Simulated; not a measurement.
# MoS2: a relaxation, part 3 of 3

Aim: for MoS2, relax the bulk.

DFT PBE+D3(BJ), scalar-relativistic, plane waves, PAW.

## (4) Variant: mp_grid.grid [6, 6, 1], lower_state_search off

The input, input.yaml:

```yaml
crystal:
  lattice:
    - [3.1491711233, 0.0, 0.0]
    - [-1.5745855616, 2.7272621936, 0.0]
    - [0.0, 0.0, 24.1867983132]
  atoms:
    - { symbol: Mo, position: [0.6666666667, 0.3333333333, 0.8750621872] }
    - { symbol: Mo, position: [0.6666666667, 0.3333333333, 0.3749319202] }
    - { symbol: Mo, position: [0.3333333333, 0.6666666667, 0.6250680798] }
    - { symbol: Mo, position: [0.3333333333, 0.6666666667, 0.1249378128] }
    - { symbol: S, position: [0.3333333333, 0.6666666667, 0.9398016113] }
    - { symbol: S, position: [0.3333333333, 0.6666666667, 0.4396750351] }
    - { symbol: S, position: [0.6666666667, 0.3333333333, 0.6898105977] }
    - { symbol: S, position: [0.6666666667, 0.3333333333, 0.1896778175] }
    - { symbol: S, position: [0.3333333333, 0.6666666667, 0.8103221825] }
    - { symbol: S, position: [0.3333333333, 0.6666666667, 0.3101894023] }
    - { symbol: S, position: [0.6666666667, 0.3333333333, 0.5603249649] }
    - { symbol: S, position: [0.6666666667, 0.3333333333, 0.0601983887] }
basis:
  ecutwfc: 420
kpoints:
  mp_grid: { grid: [6, 6, 1] }
hamiltonian:
  xc: pbe
  dispersion: d3bj
scf:
  occupations: { method: gaussian, width: 0.02 }
  lower_state_search: "off"
output:
  forces: true
  eigenvalues: true
  stress: true
```

Launch:

```console
$ dft run input.yaml --threads 2 --pin off --max-ram 6144MiB --backend cpu --events-out ev --progress --plain --runs-dir out
```

The program printed (excerpt; [...] marks lines left out):

```text
Warning: RAYON_NUM_THREADS=2 ignored (pool sized by the plan → 2); use --threads N
[...]
Pseudopotentials: kind: paw
Pseudopotential: Mo, paw, valence charge 14, recommended cutoff 420 eV (normal), Mo.paw
Pseudopotential: S, paw, valence charge 6, recommended cutoff 420 eV (normal), S.paw
Functional definition: PBE
[...]
Crystal: 12 atoms, lattice volume = 207.731 Å³
[...]
  atom   5  S     -0.00000000     0.00000000     0.00363786
  atom   6  S     -0.00000000    -0.00000000     0.00491950
  atom   7  S      0.00000000    -0.00000000     0.00361809
  atom   8  S      0.00000000     0.00000000     0.00470325
[...]
--- Stress (GPa, compression-positive) ---
       -0.000539       0.000000      -0.000000
        0.000000      -0.000539      -0.000000
       -0.000000      -0.000000      -0.009052
  P = ⅓ Tr σ = -0.0034 GPa (-0.034 kbar)
--- Band table (eV; the first three rows and the last of 7) ---
[...]
```

Run time: 2.5 s. Hardware: 2 threads of an Arm CPU, shared host; peak memory 0.5 GiB.

```csv
run,ending,energy change,pressure (GPa),gap (eV),force (eV/Å),cycles,time
step 3,converged,0,0.0,0.79,0.00,-,7.7 min
variant,converged,0.0 meV/atom,0.0,0.79,0.00,6,2.5 s
```

Changing the k-point mesh and search for lower states hardly moves the energy: 0.0 meV/atom.

## (5) Relaxing again on a mesh for the new cell

The input, input.yaml:

```yaml
crystal:
  lattice:
    - [3.1491711233, 0.0, 0.0]
    - [-1.5745855616, 2.7272621936, 0.0]
    - [0.0, 0.0, 24.1867983132]
  atoms:
    - { symbol: Mo, position: [0.6666666667, 0.3333333333, 0.8750621872] }
    - { symbol: Mo, position: [0.6666666667, 0.3333333333, 0.3749319202] }
    - { symbol: Mo, position: [0.3333333333, 0.6666666667, 0.6250680798] }
    - { symbol: Mo, position: [0.3333333333, 0.6666666667, 0.1249378128] }
    - { symbol: S, position: [0.3333333333, 0.6666666667, 0.9398016113] }
    - { symbol: S, position: [0.3333333333, 0.6666666667, 0.4396750351] }
    - { symbol: S, position: [0.6666666667, 0.3333333333, 0.6898105977] }
    - { symbol: S, position: [0.6666666667, 0.3333333333, 0.1896778175] }
    - { symbol: S, position: [0.3333333333, 0.6666666667, 0.8103221825] }
    - { symbol: S, position: [0.3333333333, 0.6666666667, 0.3101894023] }
    - { symbol: S, position: [0.6666666667, 0.3333333333, 0.5603249649] }
    - { symbol: S, position: [0.6666666667, 0.3333333333, 0.0601983887] }
basis:
  ecutwfc: 420
kpoints:
  mp_grid: { grid: [12, 12, 2] }
hamiltonian:
  xc: pbe
  dispersion: d3bj
scf:
  occupations: { method: gaussian, width: 0.02 }
output:
  forces: true
  stress: true
  eigenvalues: true
relax:
  adjacent_minimum: "off"
  f_tol: 0.005
  max_steps: 80
  cell: { stress_tol: 0.05 }
```

Launch:

```console
$ dft run input.yaml --threads 2 --pin off --max-ram 6144MiB --backend cpu --events-out ev --progress --plain --runs-dir out
```

The program printed:

```text
Warning: RAYON_NUM_THREADS=2 ignored (pool sized by the plan → 2); use --threads N
[... 9 set-up lines as earlier in the session ...]
Crystal: 12 atoms, lattice volume = 207.731 Å³
Basis set: ecut = 420 eV, 4005 PW (Γ), exchange–correlation on 48×48×324 points (8 copies of the dense FFT grid, shifted against one another)
Bands: 64, of which v1, the nominal top of the filled ones, is band 52 counted from 1 (51 counted from 0)
[... 1 set-up line as earlier in the session ...]
Space group: P-3m1 (ITA 164), of the structure as read, at distance tolerance 5.9e-5 Å
k-points: 38 of 288
[... 8 set-up lines as earlier in the session ...]
SCF iter   1: F=—  HF=-27056.169858 eV  |F-HF|=—  |Δ(HF+E_count)|=         —  Δρ=5.68e-3  dr2=1.85e-2  ethr=1.77e-3  ⟨swp⟩=6.2  Hψ=9225  notcnv=0
preconditioner: auto → Resta (q_TF=auto, 2.431 Å⁻¹)  ε∞=8.8  [insulator: Δε(μ)=0.790 eV  Ē_g=7.836 eV  σ=0.020 eV  W_gap=1.00  n_scr=48 (ndim 8)  ℏωp=21.9 eV  f_vac=0.010  D(μ)=0.00/eV (n_scr^D=0)  ε∞_Penn≈8.8]
SCF iter   2: F=—  HF=-27056.186671 eV  |F-HF|=—  |Δ(HF+E_count)|=   1.68e-2  Δρ=3.23e-3  dr2=5.46e-3  ethr=1.78e-5  ⟨swp⟩=2.0  Hψ=4461  notcnv=0  defer=175
SCF iter   3: F=—  HF=-27056.195921 eV  |F-HF|=—  |Δ(HF+E_count)|=   9.25e-3  Δρ=2.17e-4  dr2=1.32e-4  ethr=5.25e-6  ⟨swp⟩=2.0  Hψ=3678  notcnv=0  defer=175
SCF iter   4: F=—  HF=-27056.195966 eV  |F-HF|=—  |Δ(HF+E_count)|=   4.46e-5  Δρ=7.74e-5  dr2=1.69e-5  ethr=1.27e-7  ⟨swp⟩=3.0  Hψ=4540  notcnv=0  defer=175
SCF iter   5: F=—  HF=-27056.196044 eV  |F-HF|=—  |Δ(HF+E_count)|=   7.85e-5  Δρ=1.39e-5  dr2=3.27e-7  ethr=1.63e-8  ⟨swp⟩=2.0  Hψ=3313  notcnv=0  defer=175
SCF iter   6: F=-27056.196045 eV  HF=-27056.196045 eV  |F-HF|=3.31e-9  |Δ(HF+E_count)|=   1.96e-7  Δρ=3.45e-6  dr2=2.60e-8  ethr=9.62e-11  ⟨swp⟩=8.0  Hψ=9728  notcnv=0
SCF 1 converged in 6 iterations: F = -27056.196045 eV  dr2 = 2.60e-8
relax step   1: F+E_penalty+E_count = -27056.19604458 eV  Δ(F+E_penalty+E_count) = +0.000e0 eV  max|allowed force component| = 1.478e-3 eV/Å  Δτ_max = 0.0000 Å  P = +0.002 GPa  Ω = 207.731 Å³  (6 SCF iters, dr2 threshold 1.00e-7 eV, accepted)
Initial density: handed on by an earlier stage of this run
Initial wavefunctions: pseudopotential atomic-orbital guess (no wavefunctions were taken with the density)
iter 1 solved again at ethr=1.33e-7 eV; its pass at ethr=3.10e-3 eV (dr2=1.39e-4 eV) is discarded
SCF iter   1: F=—  HF=-27056.195971 eV  |F-HF|=—  |Δ(HF+E_count)|=         —  Δρ=3.39e-6  dr2=2.02e-8  ethr=1.33e-7  ⟨swp⟩=3.6  Hψ=16537  notcnv=0
eigensolver tolerance schedule: the retry pair's looser diagonalisation over-reported the residual by 6847.88 of it (diagonalisation noise at 0.42 of the residual, at the tolerance the schedule requests for it); recorded, not acted on — ethr = c·dr2/N_el stays at c = 1.0e-1
preconditioner: auto → Resta (q_TF=auto, 2.431 Å⁻¹)  ε∞=8.8  [insulator: Δε(μ)=0.786 eV  Ē_g=7.833 eV  σ=0.020 eV  W_gap=1.00  n_scr=48 (ndim 8)  ℏωp=21.9 eV  f_vac=0.009  D(μ)=0.00/eV (n_scr^D=0)  ε∞_Penn≈8.8]
SCF iter   2: F=—  HF=-27056.196045 eV  |F-HF|=—  |Δ(HF+E_count)|=   7.32e-5  Δρ=2.29e-6  dr2=1.26e-8  ethr=1.95e-11  ⟨swp⟩=3.0  Hψ=5810  notcnv=0
SCF iter   3: F=—  HF=-27056.196045 eV  |F-HF|=—  |Δ(HF+E_count)|=   4.54e-9  Δρ=9.90e-7  dr2=2.32e-9  ethr=1.21e-11  ⟨swp⟩=2.6  Hψ=3551  notcnv=0
SCF iter   4: F=—  HF=-27056.196045 eV  |F-HF|=—  |Δ(HF+E_count)|=   2.43e-9  Δρ=3.11e-7  dr2=3.21e-10  ethr=2.23e-12  ⟨swp⟩=2.0  Hψ=3739  notcnv=0
SCF iter   5: F=—  HF=-27056.196045 eV  |F-HF|=—  |Δ(HF+E_count)|=  1.16e-10  Δρ=2.09e-7  dr2=1.25e-10  ethr=1.00e-12  ⟨swp⟩=1.3  Hψ=2502  notcnv=0
SCF iter   6: F=-27056.196045 eV  HF=-27056.196045 eV  |F-HF|=7.28e-12  |Δ(HF+E_count)|=  2.18e-11  Δρ=8.54e-8  dr2=1.81e-11  ethr=1.00e-12  ⟨swp⟩=4.0  Hψ=6898  notcnv=0
SCF 2 converged in 6 iterations: F = -27056.196045 eV  dr2 = 1.81e-11
relax step   2: F+E_penalty+E_count = -27056.19604459 eV  Δ(F+E_penalty+E_count) = -1.074e-8 eV  max|allowed force component| = 1.490e-3 eV/Å  Δτ_max = 0.0000 Å  P = +0.002 GPa  Ω = 207.731 Å³  stress off target by 1.39e-2 GPa  SCF on the basis re-selected at this cell (its energy is not comparable with the rows above)  (6 SCF iters)
basis re-selected at this cell: Δ(F+E_penalty+E_count) = -1.074e-8 eV, ΔP = +0.000 GPa vs the last step (what re-selecting the basis moved, of the pressure what is left beyond the Pulay correction that the steps carried, after the strain that the cell walked since its last selection, with what the two solves' SCF thresholds leave and, on support functions, any second-order correction that the steps lacked; it is no measure of the basis error at this ecutwfc). This SCF's stress stands 1.39e-2 GPa from its target on what of the cell is left free (relax.cell.stress_tol is 5.00e-2 GPa) and its largest allowed force component is 1.49e-3 eV/Å (relax.f_tol is 5.00e-3 eV/Å): within both
SCF converged after 6 iterations
Free energy (F): -27056.196045 eV
Harris-Foulkes:  -27056.196045 eV  (|F-HF|=7.28e-12)
Internal energy: -27056.196045 eV  (E = F + TS)
E sigma→0 (E₀):  -27056.196045 eV
Fermi energy:    11.858413 eV
--- Per-component energies (eV) ---
  E_band       = -573.848856
  E_kinetic    = 2628.936439
  E_local      = -7526.032606  (includes V_loc(G=0)·N_el)
  E_nonlocal   = 797.102526
  E_hartree    = 2881.387488
  E_xc         = -1516.123228
  E_vxc        = -1622.939311  (∫ρ·V_xc dr)
  E_paw        = -17606.380195  (= ΣΔE_a)
  E_vpaw       = -613.691295  (= ΣTr[D̂ρ^β])
  E_aug_tail   = 0.000168  (compensation charges beyond the density's cutoff)
  E_ewald      = -6709.836278
  E_disp       = -5.250359  (pairwise vdW)
  E_smearing   = -0.000000  (= −TS)
  E_closure    = -0.000000  (closes the sum)
  Σ components = -27056.196045   (vs F -27056.196045, Δ=0.00e0)
--- Forces (eV/Å), atoms counted from 1 ---
  atom   1  Mo    -0.00000000     0.00000000    -0.00053514
  atom   2  Mo    -0.00000000    -0.00000000     0.00060016
  atom   3  Mo     0.00000000     0.00000000    -0.00060016
  atom   4  Mo     0.00000000     0.00000000     0.00053514
  atom   5  S     -0.00000000    -0.00000000     0.00019323
  atom   6  S     -0.00000000    -0.00000000     0.00149039
  atom   7  S      0.00000000     0.00000000     0.00017018
  atom   8  S     -0.00000000     0.00000000     0.00127060
  atom   9  S      0.00000000     0.00000000    -0.00127060
  atom  10  S     -0.00000000    -0.00000000    -0.00017018
  atom  11  S      0.00000000     0.00000000    -0.00149039
  atom  12  S      0.00000000     0.00000000    -0.00019323
  max |Σ_I F_I| component: 8.10e-18 eV/Å
--- Stress (GPa, compression-positive) ---
        0.010607       0.000000      -0.000000
        0.000000       0.010607      -0.000000
       -0.000000      -0.000000      -0.013919
  P = ⅓ Tr σ = 0.0024 GPa (0.024 kbar)
--- Band table (eV; the first three rows and the last of 38) ---
  k-point 0: bands = ["-50.0858", "-50.0858", "-50.0857", "-50.0857", "-24.2470", "-24.2469", "-24.2469", "-24.2468", "-24.0026", "-24.0026", "-24.0026", "-24.0026", "-24.0025", "-24.0025", "-24.0025", "-24.0025", "-3.6670", "-3.5276", "-3.5275", "-3.3241", "-2.4667", "-2.1606", "-2.1605", "-1.9101", "4.3881", "4.8856", "4.8858", "5.5926", "7.7588", "8.1368", "8.1368", "8.1451", "8.1451", "8.1451", "8.1451", "8.1538", "8.1538", "8.7895", "8.7897", "9.2439", "9.2439", "9.2742", "9.2742", "9.2742", "9.2742", "9.3046", "9.3046", "10.1817", "10.3568", "11.1987", "11.1990", "11.4659", "13.5480", "13.5480", "13.5516", "13.5516", "13.5516", "13.5516", "13.5834", "13.5834", "13.6889", "13.6889", "13.8128", "13.8128"]
  k-point 1: bands = ["-50.0858", "-50.0858", "-50.0857", "-50.0857", "-24.2470", "-24.2469", "-24.2469", "-24.2468", "-24.0026", "-24.0026", "-24.0026", "-24.0026", "-24.0025", "-24.0025", "-24.0025", "-24.0025", "-3.6307", "-3.6291", "-3.3957", "-3.3950", "-2.3671", "-2.3652", "-1.9812", "-1.9800", "4.5216", "4.5244", "5.3422", "5.3443", "8.0874", "8.0900", "8.1389", "8.1389", "8.1395", "8.1395", "8.1510", "8.1510", "8.1514", "8.1514", "9.2524", "9.2524", "9.2531", "9.2531", "9.2956", "9.2956", "9.2958", "9.2958", "9.5588", "9.5611", "10.8275", "10.8304", "11.4011", "11.4036", "13.5477", "13.5477", "13.5480", "13.5480", "13.5670", "13.5670", "13.5670", "13.5670", "13.7318", "13.7318", "13.7326", "13.7326"]
  k-point 2: bands = ["-50.0829", "-50.0829", "-50.0829", "-50.0829", "-24.2414", "-24.2413", "-24.2413", "-24.2412", "-24.0312", "-24.0312", "-24.0311", "-24.0311", "-24.0091", "-24.0091", "-24.0090", "-24.0090", "-3.5589", "-3.4211", "-3.4210", "-3.2179", "-2.4137", "-2.1144", "-2.1142", "-1.8731", "4.5114", "4.9986", "4.9989", "5.7126", "7.5615", "7.8942", "7.9052", "7.9052", "7.9221", "8.2446", "8.2562", "8.2563", "8.2687", "8.4246", "8.4248", "8.8607", "9.0704", "9.1040", "9.1041", "9.1373", "9.3711", "9.4809", "9.4809", "10.1980", "10.4716", "11.0595", "11.0597", "11.2390", "13.4380", "13.4535", "13.4535", "13.4780", "13.5406", "13.5555", "13.5963", "13.5963", "13.6282", "13.6282", "13.6302", "13.7094"]
  k-point 37: bands = ["-50.0372", "-50.0372", "-50.0372", "-50.0372", "-24.3142", "-24.3142", "-24.3140", "-24.3140", "-24.2672", "-24.2672", "-24.2671", "-24.2671", "-24.1517", "-24.1517", "-24.1517", "-24.1517", "-1.2333", "-1.2333", "-1.2326", "-1.2326", "-1.2087", "-1.2087", "-1.2081", "-1.2081", "5.1239", "5.1251", "5.2682", "5.2684", "5.9565", "5.9565", "5.9579", "5.9579", "6.4565", "6.4578", "6.6881", "6.6886", "7.0050", "7.0050", "7.0072", "7.0072", "7.7645", "7.7645", "7.7666", "7.7666", "8.6366", "8.6366", "8.6382", "8.6382", "10.6450", "10.6457", "10.7855", "10.7858", "12.5252", "12.5252", "12.5255", "12.5255", "13.2961", "13.2983", "14.1243", "14.1266", "14.3082", "14.3082", "14.3084", "14.3084"]
--- Relaxed structure (1 steps of the walk, 1 accepted, 1 SCFs on fresh bases) ---
  F+E_penalty+E_count = -27056.19604459 eV   max|allowed force component| = 1.490e-3 eV/Å   (the final SCF, on the basis selected at the relaxed cell)
  cell:  # Å, volume = 207.7311 Å³
    - [3.149171123275649, -2.886758287244391e-11, 0.0]
    - [-1.5745855616128246, 2.7272621936355224, 0.0]
    - [0.0, 0.0, 24.1867983132]
  atoms:
    - { symbol: Mo, position: [0.6666666666666666, 0.33333333333333337, 0.8750621872] }
    - { symbol: Mo, position: [0.6666666666666666, 0.33333333333333337, 0.3749319202] }
    - { symbol: Mo, position: [0.3333333333333333, 0.6666666666666667, 0.6250680798] }
    - { symbol: Mo, position: [0.3333333333333333, 0.6666666666666667, 0.12493781280000002] }
    - { symbol: S, position: [0.3333333333333333, 0.6666666666666667, 0.9398016113000001] }
    - { symbol: S, position: [0.3333333333333333, 0.6666666666666667, 0.4396750351] }
    - { symbol: S, position: [0.6666666666666666, 0.33333333333333337, 0.6898105977000001] }
    - { symbol: S, position: [0.6666666666666666, 0.33333333333333337, 0.1896778175] }
    - { symbol: S, position: [0.3333333333333333, 0.6666666666666667, 0.8103221825] }
    - { symbol: S, position: [0.3333333333333333, 0.6666666666666667, 0.3101894023] }
    - { symbol: S, position: [0.6666666666666666, 0.33333333333333337, 0.5603249649] }
    - { symbol: S, position: [0.6666666666666666, 0.33333333333333337, 0.0601983887] }
```

Wall time 28 s (2 threads of an Arm CPU, shared host); peak memory 0.73 GiB.

Step by step:

| step | energy from step 1 (eV/cell) | largest force component (eV/Å) | pressure (GPa) | volume (Å³) |
| --- | --- | --- | --- | --- |
| 1 | 0.0000 | 0.0015 | 0.00 | 207.73 |
| 2 | 0.0000 | 0.0015 | 0.00 | 207.73 |

Step 1 is the start. Step 2 repeats the geometry before it on a plane-wave basis chosen anew for that cell, so its energy need not be comparable with the rows above.

|  | before | after | change |
| --- | --- | --- | --- |
| a (Å) | 3.149 | 3.149 | 0.0 % |
| b (Å) | 3.149 | 3.149 | 0.0 % |
| c (Å) | 24.187 | 24.187 | 0.0 % |
| volume (Å³/atom) | 17.31 | 17.31 | 0.0 % |
| shortest distance (Å) | 2.400 | 2.400 | 0.0 % |
| space group (0.01 Å) | P6_3/mmc | P6_3/mmc | same |

## (6) Variant: basis.precision f64, eigensolver.kind davidson

Changes to input.yaml since step 5:

```diff
@@ -20,2 +20,3 @@
   ecutwfc: 420
+  precision: f64
 kpoints:
@@ -27,10 +28,6 @@
   occupations: { method: gaussian, width: 0.02 }
+  eigensolver: { kind: davidson }
 output:
   forces: true
+  eigenvalues: true
   stress: true
-  eigenvalues: true
-relax:
-  adjacent_minimum: "off"
-  f_tol: 0.005
-  max_steps: 80
-  cell: { stress_tol: 0.05 }
```

Launch:

```console
$ dft run input.yaml --threads 2 --pin off --max-ram 6144MiB --backend cpu --events-out ev --progress --plain --runs-dir out
```

The program printed (excerpt; [...] marks lines left out):

```text
Warning: RAYON_NUM_THREADS=2 ignored (pool sized by the plan → 2); use --threads N
[...]
[... 4 set-up lines as earlier in the session ...]
[...]
Crystal: 12 atoms, lattice volume = 207.731 Å³
[...]
  atom   5  S     -0.00000000    -0.00000000     0.00020054
  atom   6  S     -0.00000000    -0.00000000     0.00149797
  atom   7  S      0.00000000     0.00000000     0.00017886
  atom   8  S      0.00000000     0.00000000     0.00127561
[...]
--- Stress (GPa, compression-positive) ---
        0.010730       0.000000      -0.000000
        0.000000       0.010730      -0.000000
       -0.000000      -0.000000      -0.013923
  P = ⅓ Tr σ = 0.0025 GPa (0.025 kbar)
--- Band table (eV; the first three rows and the last of 38) ---
[...]
```

Run time: 22 s. Hardware: 2 threads of an Arm CPU, shared host; peak memory 0.67 GiB.

```csv
run,ending,energy change,pressure (GPa),gap (eV),force (eV/Å),cycles,time
step 5,converged,0,0.0,0.79,0.00,-,28 s
variant,converged,0.0 meV/atom,0.0,0.79,0.00,6,22 s
```

With the changed arithmetic precision and solver the energy agrees within 0.5 meV/atom.

## (7) Summary of results

What follows sums up all 3 parts. Changes of volume or cell count from the first structure of part 1.

| quantity | value |
| --- | --- |
| bulk: relaxed cell (conventional) | a = 3.149 Å, b = 3.149 Å, c = 12.093 Å, α = 90.00°, β = 90.00°, γ = 120.00° |
| bulk: space group (0.01 Å) | P6_3/mmc (No. 194) |
| bulk: volume | 17.31 Å³/atom |

The bulk's volume changed by -31 %, so the start was far from this level's equilibrium or the structure changed its character. The shape changed too: the edges of the input's cell moved by -1.1, -1.1, -29.9 %.
